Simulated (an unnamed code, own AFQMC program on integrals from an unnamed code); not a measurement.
**CH4Cl2SSi (singlet): AFQMC on the coupled-cluster ladder, def2-SVP**

How near does AFQMC come to the top of the ladder for CH4Cl2SSi (singlet)?

Method: def2-SVP, frozen cores; program: unnamed code, Gaussian basis, and an in-house AFQMC program on its integrals; all values are calculated.

To be run: CCSD(T) on RHF; PBE (unrestricted); CCSD(T) on RHF; r2SCAN (unrestricted); PBE0 (unrestricted); B3LYP (unrestricted); CCSD(T) on RHF; PBE (unrestricted); r2SCAN (unrestricted); PBE0 (unrestricted); B3LYP (unrestricted); wB97M-V (unrestricted); wB97M-V (unrestricted); B2PLYP (unrestricted); B2PLYP (unrestricted); Phaseless AFQMC, CISD trial on RHF; UHF.

1 further run of the same task is left out (it didn't finish). Runs told in other sessions of the task aren't counted.

## (1) The system

The geometry is a PBE0/def2-SVP stationary point (not a proven minimum).

9 atoms, charge 0, spin multiplicity 1.

Atoms are counted from 1 here; the program's logs count them from 0.

Bond lengths: C1–S2 1.824 Å, C1–H6 1.098 Å, C1–H7 1.098 Å, C1–H8 1.098 Å, S2–Si3 2.112 Å, Si3–Cl4 2.064 Å, Si3–Cl5 2.064 Å, Si3–H9 1.480 Å. Angles: S2–C1–H6 110.7°, S2–C1–H7 110.7°, S2–C1–H8 106.3°, H6–C1–H7 110.3°, H6–C1–H8 109.3°, H7–C1–H8 109.3°, C1–S2–Si3 100.3°, S2–Si3–Cl4 111.4°, S2–Si3–Cl5 111.4°, S2–Si3–H9 108.0°, Cl4–Si3–Cl5 106.5°, Cl4–Si3–H9 109.7°, Cl5–Si3–H9 109.7°.

## (2) CCSD(T) on RHF

in.yaml

```yaml
crystal:
  periodic: [false, false, false]
  atoms:
    - {symbol: C, position_ang: [-1.116652, 0.039170, 1.054471]}
    - {symbol: S, position_ang: [0.323687, 1.116046, 0.747576]}
    - {symbol: Si, position_ang: [1.177527, 0.141045, -0.920237]}
    - {symbol: Cl, position_ang: [1.686621, -1.808644, -0.475078]}
    - {symbol: Cl, position_ang: [-0.144420, 0.056182, -2.502590]}
    - {symbol: H, position_ang: [-1.791363, 0.035749, 0.187859]}
    - {symbol: H, position_ang: [-0.794235, -0.983932, 1.290255]}
    - {symbol: H, position_ang: [-1.639872, 0.464036, 1.920827]}
    - {symbol: H, position_ang: [2.387307, 0.893948, -1.320182]}
basis:
  gaussian: {orbitals: def2-SVP}
magnetization: {spin_polarized: false}
correlation: {method: ccsd_t, electrons: outside_noble_gas, hamiltonian_folder: ham}
```

Started as:

```sh
$ dft run in.yaml --threads 1 --pin off --events-out ev --progress --plain --max-ram 24576MiB --backend cuda --devices 0, --max-vram 18GiB
```

What it wrote:

```text
Functional definition: HF
  name "HF"
  cite "Fock, Z. Phys. 61, 126 (1930) doi:10.1007/BF01340294"
  parent pbe
  exchange = exact_x
  correlation = 0
1003 factors; integrals over basis functions are off by at most 1.1e-3 eV
mean field evaluation 1: about -44767.8950 eV, gradient 2.3e1 eV
mean field evaluation 2: about -44767.8994 eV, gradient 2.3e1 eV
mean field evaluation 4: about -44769.6321 eV, gradient 2.5e0 eV
mean field evaluation 8: about -44769.6586 eV, gradient 5.0e-5 eV
mean field evaluation 16: about -44769.6536 eV, gradient 9.8e-2 eV
mean field -44769.65855171 eV, -1645.2546058108 hartree, gradient 3.1e-6 eV, S^2 0.000000; 0 other end points of the search recorded, 0 dependent functions left out
21 core orbitals not correlated: weight in the atoms' cores, before any rotation towards them, 1.000 or more for the frozen orbitals, at most 0.000 for the correlated occupied ones
reference -44769.65855171 eV, -1645.2546058108 hartree; 16, 16 occupied and 69, 69 virtual orbitals, 1003 factors
second order -17.19824371 eV of doubles, -0.00000000 eV of singles
cycle   1  -18.34007576 eV  change    -1.1e0 eV  update   8.7e-2
cycle   2  -18.77063967 eV  change   -4.3e-1 eV  update   2.5e-2
cycle   3  -18.83747909 eV  change   -6.7e-2 eV  update   9.9e-3
cycle   4  -18.83581718 eV  change    1.7e-3 eV  update   2.3e-3
cycle   5  -18.83546786 eV  change    3.5e-4 eV  update   7.3e-4
cycle   6  -18.83529808 eV  change    1.7e-4 eV  update   2.3e-4
cycle   7  -18.83526792 eV  change    3.0e-5 eV  update   7.6e-5
cycle   8  -18.83528416 eV  change   -1.6e-5 eV  update   2.5e-5
perturbative correction -0.50149173 eV, -0.0184294811 hartree
Total energy: -44788.99532760 eV, -1645.9652192179 hartree
```

Run time: 1.8 s. Hardware: 1 × NVIDIA H100 80GB HBM3 with 1 thread of AMD EPYC 7R13 (Zen 3), shared host; peak host memory 0.78 GiB.

From the report: correlation -19.3368 eV; T1 0.009; largest double amplitude 0.03.

This run also writes the integrals to the folder ham.

## (3) PBE (unrestricted)

in.yaml: that of step 2 with these lines changed.

```diff
@@ -14,3 +14,4 @@
   gaussian: {orbitals: def2-SVP}
-magnetization: {spin_polarized: false}
-correlation: {method: ccsd_t, electrons: outside_noble_gas, hamiltonian_folder: ham}
+magnetization: {spin_polarized: true, initial_magnetization: 0}
+hamiltonian: {xc: {name: PBE}}
+output: {orbitals: {seedname: orbitals}}
```

Started as:

```sh
$ dft run in.yaml --threads 1 --pin off --events-out ev --progress --plain --max-ram 8192MiB --backend cpu
```

What it wrote:

```text
Functional definition: PBE
  name "PBE"
  cite "Perdew, Burke & Ernzerhof, Phys. Rev. Lett. 77, 3865 (1996) doi:10.1103/PhysRevLett.77.3865"
  parent pbe
  parameter kappa = 0.804
  parameter beta = 0.06672455060314922
  exchange = pbe_x(kappa = kappa, mu = beta*pi^2/3)
  correlation = pbe_c(beta = beta)
1181 factors; their error is unknown
mean field evaluation 1: about -44823.9980 eV, gradient 3.1e1 eV
mean field evaluation 2: about -44816.8854 eV, gradient 4.5e1 eV
mean field evaluation 4: about -44828.9211 eV, gradient 1.8e0 eV
mean field evaluation 8: about -44828.9426 eV, gradient 2.5e-2 eV
mean field evaluation 16: about -44828.8612 eV, gradient 3.1e-5 eV
mean field -44828.86121880 eV, -1647.4302636974 hartree, gradient 3.1e-5 eV, S^2 0.000000; 0 other end points of the search recorded, 0 dependent functions left out
reference -44828.86125073 eV, -1647.4302648709 hartree; 37, 37 occupied and 69, 69 virtual orbitals, 1181 factors
Total energy: -44828.86125073 eV, -1647.4302648709 hartree
```

Wall time 4.1 s (1 thread of AMD EPYC 7R13 (Zen 3), shared host); peak memory 0.73 GiB.

From the report: ⟨S²⟩ of the determinant 0.000 (pure singlet: 0.00).

## (4) CCSD(T) on RHF

in.yaml: that of step 3 with these lines changed.

```diff
@@ -13,5 +13,4 @@
 basis:
-  gaussian: {orbitals: def2-SVP}
-magnetization: {spin_polarized: true, initial_magnetization: 0}
-hamiltonian: {xc: {name: PBE}}
-output: {orbitals: {seedname: orbitals}}
+  gaussian: {orbitals: def2-TZVPP}
+magnetization: {spin_polarized: false}
+correlation: {method: ccsd_t, electrons: outside_noble_gas}
```

Started as:

```sh
$ dft run in.yaml --threads 1 --pin off --events-out ev --progress --plain --max-ram 24576MiB --backend cuda --devices 0, --max-vram 18GiB
```

What it wrote:

```text
Functional definition: HF
  name "HF"
  cite "Fock, Z. Phys. 61, 126 (1930) doi:10.1007/BF01340294"
  parent pbe
  exchange = exact_x
  correlation = 0
1483 factors; integrals over basis functions are off by at most 1.0e-3 eV
mean field evaluation 1: about -44783.7952 eV, gradient 2.4e1 eV
mean field evaluation 2: about -44784.1403 eV, gradient 2.5e1 eV
mean field evaluation 4: about -44786.1156 eV, gradient 3.5e0 eV
mean field evaluation 8: about -44786.1697 eV, gradient 1.8e-1 eV
mean field evaluation 16: about -44785.3355 eV, gradient 1.2e1 eV
mean field -44786.16994062 eV, -1645.8613881616 hartree, gradient 9.4e-6 eV, S^2 0.000000; 0 other end points of the search recorded, 0 dependent functions left out
21 core orbitals not correlated: weight in the atoms' cores, before any rotation towards them, 1.000 or more for the frozen orbitals, at most 0.000 for the correlated occupied ones
reference -44786.16994062 eV, -1645.8613881616 hartree; 16, 16 occupied and 218, 218 virtual orbitals, 1483 factors
second order -23.07876878 eV of doubles, -0.00000000 eV of singles
cycle   1  -24.18975207 eV  change    -1.1e0 eV  update   9.8e-2
cycle   2  -24.74738240 eV  change   -5.6e-1 eV  update   2.8e-2
cycle   3  -24.84283450 eV  change   -9.5e-2 eV  update   1.2e-2
cycle   4  -24.83434821 eV  change    8.5e-3 eV  update   2.7e-3
cycle   5  -24.83351329 eV  change    8.3e-4 eV  update   1.1e-3
cycle   6  -24.83343448 eV  change    7.9e-5 eV  update   3.1e-4
cycle   7  -24.83332837 eV  change    1.1e-4 eV  update   1.1e-4
cycle   8  -24.83334505 eV  change   -1.7e-5 eV  update   3.7e-5
perturbative correction -1.10833621 eV, -0.0407306046 hartree
Total energy: -44812.11162189 eV, -1646.8147273642 hartree
```

Run time: 3 s. Hardware: 1 × NVIDIA H100 80GB HBM3 with 1 thread of AMD EPYC 7R13 (Zen 3), shared host; peak host memory 0.79 GiB.

From the report: correlation -25.9417 eV; T1 0.010; largest double amplitude 0.02.

## (5) r2SCAN (unrestricted)

in.yaml: that of step 4 with these lines changed.

```diff
@@ -13,4 +13,4 @@
 basis:
-  gaussian: {orbitals: def2-TZVPP}
-magnetization: {spin_polarized: false}
-correlation: {method: ccsd_t, electrons: outside_noble_gas}
+  gaussian: {orbitals: def2-SVP}
+magnetization: {spin_polarized: true, initial_magnetization: 0}
+hamiltonian: {xc: {name: r2SCAN}}
```

Started as:

```sh
$ dft run in.yaml --threads 1 --pin off --events-out ev --progress --plain --max-ram 8192MiB --backend cpu
```

What it wrote:

```text
Functional definition: r2SCAN
  name "r2SCAN"
  cite "Furness, Kaplan, Ning, Perdew & Sun, J. Phys. Chem. Lett. 11, 8208 (2020) doi:10.1021/acs.jpclett.0c02405"
  cite "Furness, Kaplan, Ning, Perdew & Sun, J. Phys. Chem. Lett. 11, 9248 (2020) doi:10.1021/acs.jpclett.0c03077"
  parent r2scan
  parameter k0 = 0.174
  parameter k1 = 0.065
  parameter a1 = 4.9479
  exchange = r2scan_x(k0 = k0, k1 = k1, a1 = a1)
  correlation = r2scan_c
1181 factors; their error is unknown
mean field evaluation 1: about -44842.3095 eV, gradient 2.7e1 eV
mean field evaluation 2: about -44838.6083 eV, gradient 3.6e1 eV
mean field evaluation 4: about -44846.0633 eV, gradient 1.2e0 eV
mean field evaluation 8: about -44845.9869 eV, gradient 2.2e-2 eV
mean field -44845.98688534 eV, -1648.0596203347 hartree, gradient 2.4e-5 eV, S^2 0.000000; 0 other end points of the search recorded, 0 dependent functions left out
reference -44845.98689439 eV, -1648.0596206671 hartree; 37, 37 occupied and 69, 69 virtual orbitals, 1181 factors
Total energy: -44845.98689439 eV, -1648.0596206671 hartree
```

It took 8.5 s on 1 thread of AMD EPYC 7R13 (Zen 3), shared host; peak memory 0.73 GiB.

From the report: ⟨S²⟩ of the determinant 0.000 (pure singlet: 0.00).

## (6) PBE0 (unrestricted)

in.yaml: that of step 5 with these lines changed.

```diff
@@ -15,2 +15,3 @@
 magnetization: {spin_polarized: true, initial_magnetization: 0}
-hamiltonian: {xc: {name: r2SCAN}}
+hamiltonian: {xc: {name: PBE0}}
+output: {orbitals: {seedname: orbitals}}
```

Launched as before.

What it wrote:

```text
Functional definition: PBE0
  name "PBE0"
  cite "Adamo & Barone, J. Chem. Phys. 110, 6158 (1999) doi:10.1063/1.478522"
  cite "Perdew, Burke & Ernzerhof, Phys. Rev. Lett. 77, 3865 (1996) doi:10.1103/PhysRevLett.77.3865"
  parent pbe
  parameter a = 0.25
  parameter kappa = 0.804
  parameter beta = 0.06672455060314922
  exchange = (1 - a)*pbe_x(kappa = kappa, mu = beta*pi^2/3) + a*exact_x
  correlation = pbe_c(beta = beta)
1003 factors; integrals over basis functions are off by at most 1.1e-3 eV
mean field evaluation 1: about -44830.2363 eV, gradient 2.3e1 eV
mean field evaluation 2: about -44829.1253 eV, gradient 2.6e1 eV
mean field evaluation 4: about -44832.8511 eV, gradient 5.4e-1 eV
mean field evaluation 8: about -44832.9568 eV, gradient 7.9e-2 eV
mean field evaluation 16: about -44832.9568 eV, gradient 3.0e-5 eV
mean field -44832.95684514 eV, -1647.5807751892 hartree, gradient 3.0e-5 eV, S^2 0.000000; 0 other end points of the search recorded, 0 dependent functions left out
reference -44832.95686926 eV, -1647.5807760756 hartree; 37, 37 occupied and 69, 69 virtual orbitals, 1003 factors
Total energy: -44832.95686926 eV, -1647.5807760756 hartree
```

It took 6 s on 1 thread of AMD EPYC 7R13 (Zen 3), shared host; peak memory 0.73 GiB.

From the report: ⟨S²⟩ of the determinant 0.000 (pure singlet: 0.00).

## (7) B3LYP (unrestricted)

in.yaml: that of step 6 with these lines changed.

```diff
@@ -15,3 +15,2 @@
 magnetization: {spin_polarized: true, initial_magnetization: 0}
-hamiltonian: {xc: {name: PBE0}}
-output: {orbitals: {seedname: orbitals}}
+hamiltonian: {xc: {name: B3LYP}}
```

The command is unchanged.

What it wrote:

```text
Functional definition: B3LYP
  name "B3LYP"
  cite "Stephens, Devlin, Chabalowski & Frisch, J. Phys. Chem. 98, 11623 (1994) doi:10.1021/j100096a001"
  cite "Becke, Phys. Rev. A 38, 3098 (1988) doi:10.1103/PhysRevA.38.3098"
  cite "Lee, Yang & Parr, Phys. Rev. B 37, 785 (1988) doi:10.1103/PhysRevB.37.785"
  cite "Vosko, Wilk & Nusair, Can. J. Phys. 58, 1200 (1980) doi:10.1139/p80-159"
  parameter a0 = 0.2
  parameter ax = 0.72
  parameter ac = 0.81
  exchange = (1 - a0 - ax)*slater_x + ax*b88_x + a0*exact_x
  correlation = (1 - ac)*vwn_rpa_c + ac*lyp_c
1003 factors; integrals over basis functions are off by at most 1.1e-3 eV
mean field evaluation 1: about -44847.6373 eV, gradient 2.6e1 eV
mean field evaluation 2: about -44845.4793 eV, gradient 3.2e1 eV
mean field evaluation 4: about -44851.0519 eV, gradient 7.1e-1 eV
mean field evaluation 8: about -44851.1390 eV, gradient 8.6e-2 eV
mean field evaluation 16: about -44851.1391 eV, gradient 2.9e-5 eV
mean field -44851.13909428 eV, -1648.2489605207 hartree, gradient 2.9e-5 eV, S^2 0.000000; 0 other end points of the search recorded, 0 dependent functions left out
reference -44851.13934295 eV, -1648.2489696594 hartree; 37, 37 occupied and 69, 69 virtual orbitals, 1003 factors
Total energy: -44851.13934295 eV, -1648.2489696594 hartree
```

Run time: 5.5 s. Hardware: 1 thread of AMD EPYC 7R13 (Zen 3), shared host; peak memory 0.73 GiB.

From the report: ⟨S²⟩ of the determinant 0.000 (pure singlet: 0.00).

## (8) CCSD(T) on RHF

in.yaml: that of step 7 with these lines changed.

```diff
@@ -13,4 +13,4 @@
 basis:
-  gaussian: {orbitals: def2-SVP}
-magnetization: {spin_polarized: true, initial_magnetization: 0}
-hamiltonian: {xc: {name: B3LYP}}
+  gaussian: {orbitals: "def2-QZVPP.json"}
+magnetization: {spin_polarized: false}
+correlation: {method: ccsd_t, electrons: outside_noble_gas}
```

Started as:

```sh
$ dft run in.yaml --threads 1 --pin off --events-out ev --progress --plain --max-ram 24576MiB --backend cuda --devices 0, --max-vram 18GiB
```

What it wrote:

```text
Functional definition: HF
  name "HF"
  cite "Fock, Z. Phys. 61, 126 (1930) doi:10.1007/BF01340294"
  parent pbe
  exchange = exact_x
  correlation = 0
2694 factors; integrals over basis functions are off by at most 8.8e-4 eV
mean field evaluation 1: about -44785.1999 eV, gradient 2.5e1 eV
mean field evaluation 2: about -44785.4136 eV, gradient 2.5e1 eV
mean field evaluation 4: about -44787.4127 eV, gradient 3.6e0 eV
mean field evaluation 8: about -44787.4631 eV, gradient 2.0e-1 eV
mean field evaluation 16: about -44785.1994 eV, gradient 2.5e1 eV
mean field -44787.46343623 eV, -1645.9089232484 hartree, gradient 3.6e-6 eV, S^2 0.000000; 0 other end points of the search recorded, 0 dependent functions left out
21 core orbitals not correlated: weight in the atoms' cores, before any rotation towards them, 1.000 or more for the frozen orbitals, at most 0.000 for the correlated occupied ones
reference -44787.46343623 eV, -1645.9089232484 hartree; 16, 16 occupied and 420, 420 virtual orbitals, 2694 factors
second order -25.17869995 eV of doubles, -0.00000000 eV of singles
cycle   1  -26.05319389 eV  change   -8.7e-1 eV  update   9.9e-2
cycle   2  -26.62177650 eV  change   -5.7e-1 eV  update   2.8e-2
cycle   3  -26.72815163 eV  change   -1.1e-1 eV  update   1.3e-2
cycle   4  -26.71759663 eV  change    1.1e-2 eV  update   2.8e-3
cycle   5  -26.71657138 eV  change    1.0e-3 eV  update   1.2e-3
cycle   6  -26.71654952 eV  change    2.2e-5 eV  update   3.4e-4
cycle   7  -26.71637196 eV  change    1.8e-4 eV  update   1.3e-4
cycle   8  -26.71638998 eV  change   -1.8e-5 eV  update   4.1e-5
cycle   9  -26.71640605 eV  change   -1.6e-5 eV  update   1.5e-5
perturbative correction -1.29275418 eV, -0.0475078399 hartree
Total energy: -44815.47259646 eV, -1646.9382409017 hartree
```

Wall time 20 s (1 × NVIDIA H100 80GB HBM3 with 1 thread of AMD EPYC 7R13 (Zen 3), shared host); peak host memory 2.3 GiB.

From the report: correlation -28.0092 eV; T1 0.010; largest double amplitude 0.02.

## (9) PBE (unrestricted)

in.yaml: that of step 8 with these lines changed.

```diff
@@ -13,4 +13,5 @@
 basis:
-  gaussian: {orbitals: "def2-QZVPP.json"}
-magnetization: {spin_polarized: false}
-correlation: {method: ccsd_t, electrons: outside_noble_gas}
+  gaussian: {orbitals: def2-TZVP}
+magnetization: {spin_polarized: true, initial_magnetization: 0}
+hamiltonian: {xc: {name: PBE}}
+output: {orbitals: {seedname: orbitals}}
```

Same command.

What it wrote:

```text
Functional definition: PBE
  name "PBE"
  cite "Perdew, Burke & Ernzerhof, Phys. Rev. Lett. 77, 3865 (1996) doi:10.1103/PhysRevLett.77.3865"
  parent pbe
  parameter kappa = 0.804
  parameter beta = 0.06672455060314922
  exchange = pbe_x(kappa = kappa, mu = beta*pi^2/3)
  correlation = pbe_c(beta = beta)
1381 factors; their error is unknown
mean field evaluation 1: about -44838.6880 eV, gradient 3.8e1 eV
mean field evaluation 2: about -44827.9450 eV, gradient 5.5e1 eV
mean field evaluation 4: about -44845.5234 eV, gradient 3.0e0 eV
mean field evaluation 8: about -44845.5726 eV, gradient 8.8e-2 eV
mean field evaluation 16: about -44845.5498 eV, gradient 1.3e-4 eV
mean field -44845.54977518 eV, -1648.0435568323 hartree, gradient 2.9e-5 eV, S^2 0.000000; 0 other end points of the search recorded, 0 dependent functions left out
reference -44845.54981692 eV, -1648.0435583665 hartree; 37, 37 occupied and 166, 166 virtual orbitals, 1381 factors
Total energy: -44845.54981692 eV, -1648.0435583665 hartree
```

It took 4.2 s on 1 × NVIDIA H100 80GB HBM3 with 1 thread of AMD EPYC 7R13 (Zen 3), shared host; peak host memory 0.83 GiB.

From the report: ⟨S²⟩ of the determinant 0.000 (pure singlet: 0.00).

## (10) r2SCAN (unrestricted)

in.yaml: that of step 9 with these lines changed.

```diff
@@ -15,3 +15,2 @@
 magnetization: {spin_polarized: true, initial_magnetization: 0}
-hamiltonian: {xc: {name: PBE}}
-output: {orbitals: {seedname: orbitals}}
+hamiltonian: {xc: {name: r2SCAN}}
```

Launched as before.

What it wrote:

```text
Functional definition: r2SCAN
  name "r2SCAN"
  cite "Furness, Kaplan, Ning, Perdew & Sun, J. Phys. Chem. Lett. 11, 8208 (2020) doi:10.1021/acs.jpclett.0c02405"
  cite "Furness, Kaplan, Ning, Perdew & Sun, J. Phys. Chem. Lett. 11, 9248 (2020) doi:10.1021/acs.jpclett.0c03077"
  parent r2scan
  parameter k0 = 0.174
  parameter k1 = 0.065
  parameter a1 = 4.9479
  exchange = r2scan_x(k0 = k0, k1 = k1, a1 = a1)
  correlation = r2scan_c
1381 factors; their error is unknown
mean field evaluation 1: about -44857.0699 eV, gradient 3.4e1 eV
mean field evaluation 2: about -44851.4765 eV, gradient 4.4e1 eV
mean field evaluation 4: about -44862.3816 eV, gradient 1.8e0 eV
mean field evaluation 8: about -44862.3990 eV, gradient 5.4e-2 eV
mean field evaluation 16: about -44862.3758 eV, gradient 1.1e-4 eV
mean field -44862.37582861 eV, -1648.6619028907 hartree, gradient 1.8e-5 eV, S^2 0.000000; 0 other end points of the search recorded, 0 dependent functions left out
reference -44862.37584160 eV, -1648.6619033684 hartree; 37, 37 occupied and 166, 166 virtual orbitals, 1381 factors
Total energy: -44862.37584160 eV, -1648.6619033684 hartree
```

Wall time 3.6 s (1 × NVIDIA H100 80GB HBM3 with 1 thread of AMD EPYC 7R13 (Zen 3), shared host); peak host memory 0.89 GiB.

From the report: ⟨S²⟩ of the determinant 0.000 (pure singlet: 0.00).

## (11) PBE0 (unrestricted)

in.yaml: that of step 10 with these lines changed.

```diff
@@ -15,2 +15,3 @@
 magnetization: {spin_polarized: true, initial_magnetization: 0}
-hamiltonian: {xc: {name: r2SCAN}}
+hamiltonian: {xc: {name: PBE0}}
+output: {orbitals: {seedname: orbitals}}
```

Same command.

What it wrote:

```text
Functional definition: PBE0
  name "PBE0"
  cite "Adamo & Barone, J. Chem. Phys. 110, 6158 (1999) doi:10.1063/1.478522"
  cite "Perdew, Burke & Ernzerhof, Phys. Rev. Lett. 77, 3865 (1996) doi:10.1103/PhysRevLett.77.3865"
  parent pbe
  parameter a = 0.25
  parameter kappa = 0.804
  parameter beta = 0.06672455060314922
  exchange = (1 - a)*pbe_x(kappa = kappa, mu = beta*pi^2/3) + a*exact_x
  correlation = pbe_c(beta = beta)
1431 factors; their error is unknown
mean field evaluation 1: about -44845.7241 eV, gradient 2.8e1 eV
mean field evaluation 2: about -44844.0556 eV, gradient 3.2e1 eV
mean field evaluation 4: about -44849.3221 eV, gradient 9.9e-1 eV
mean field evaluation 8: about -44849.4522 eV, gradient 3.4e-2 eV
mean field evaluation 16: about -44849.4522 eV, gradient 1.3e-5 eV
mean field -44849.45221890 eV, -1648.1869689942 hartree, gradient 1.3e-5 eV, S^2 0.000000; 0 other end points of the search recorded, 0 dependent functions left out
reference -44849.45225004 eV, -1648.1869701382 hartree; 37, 37 occupied and 166, 166 virtual orbitals, 1431 factors
Total energy: -44849.45225004 eV, -1648.1869701382 hartree
```

It took 3.8 s on 1 × NVIDIA H100 80GB HBM3 with 1 thread of AMD EPYC 7R13 (Zen 3), shared host; peak host memory 0.84 GiB.

From the report: ⟨S²⟩ of the determinant 0.000 (pure singlet: 0.00).

## (12) B3LYP (unrestricted)

in.yaml: that of step 11 with these lines changed.

```diff
@@ -15,3 +15,2 @@
 magnetization: {spin_polarized: true, initial_magnetization: 0}
-hamiltonian: {xc: {name: PBE0}}
-output: {orbitals: {seedname: orbitals}}
+hamiltonian: {xc: {name: B3LYP}}
```

The command is unchanged.

What it wrote:

```text
Functional definition: B3LYP
  name "B3LYP"
  cite "Stephens, Devlin, Chabalowski & Frisch, J. Phys. Chem. 98, 11623 (1994) doi:10.1021/j100096a001"
  cite "Becke, Phys. Rev. A 38, 3098 (1988) doi:10.1103/PhysRevA.38.3098"
  cite "Lee, Yang & Parr, Phys. Rev. B 37, 785 (1988) doi:10.1103/PhysRevB.37.785"
  cite "Vosko, Wilk & Nusair, Can. J. Phys. 58, 1200 (1980) doi:10.1139/p80-159"
  parameter a0 = 0.2
  parameter ax = 0.72
  parameter ac = 0.81
  exchange = (1 - a0 - ax)*slater_x + ax*b88_x + a0*exact_x
  correlation = (1 - ac)*vwn_rpa_c + ac*lyp_c
1414 factors; their error is unknown
mean field evaluation 1: about -44863.1054 eV, gradient 3.2e1 eV
mean field evaluation 2: about -44859.8585 eV, gradient 3.9e1 eV
mean field evaluation 4: about -44867.7516 eV, gradient 1.4e0 eV
mean field evaluation 8: about -44867.7609 eV, gradient 2.5e-2 eV
mean field evaluation 16: about -44867.8557 eV, gradient 7.8e-5 eV
mean field -44867.85565800 eV, -1648.8632829065 hartree, gradient 1.2e-5 eV, S^2 0.000000; 0 other end points of the search recorded, 0 dependent functions left out
reference -44867.85594691 eV, -1648.8632935238 hartree; 37, 37 occupied and 166, 166 virtual orbitals, 1414 factors
Total energy: -44867.85594691 eV, -1648.8632935238 hartree
```

Run time: 6 s. Hardware: 1 × NVIDIA H100 80GB HBM3 with 1 thread of AMD EPYC 7R13 (Zen 3), shared host; peak host memory 0.83 GiB.

From the report: ⟨S²⟩ of the determinant 0.000 (pure singlet: 0.00).

[end of part 1 of 2]
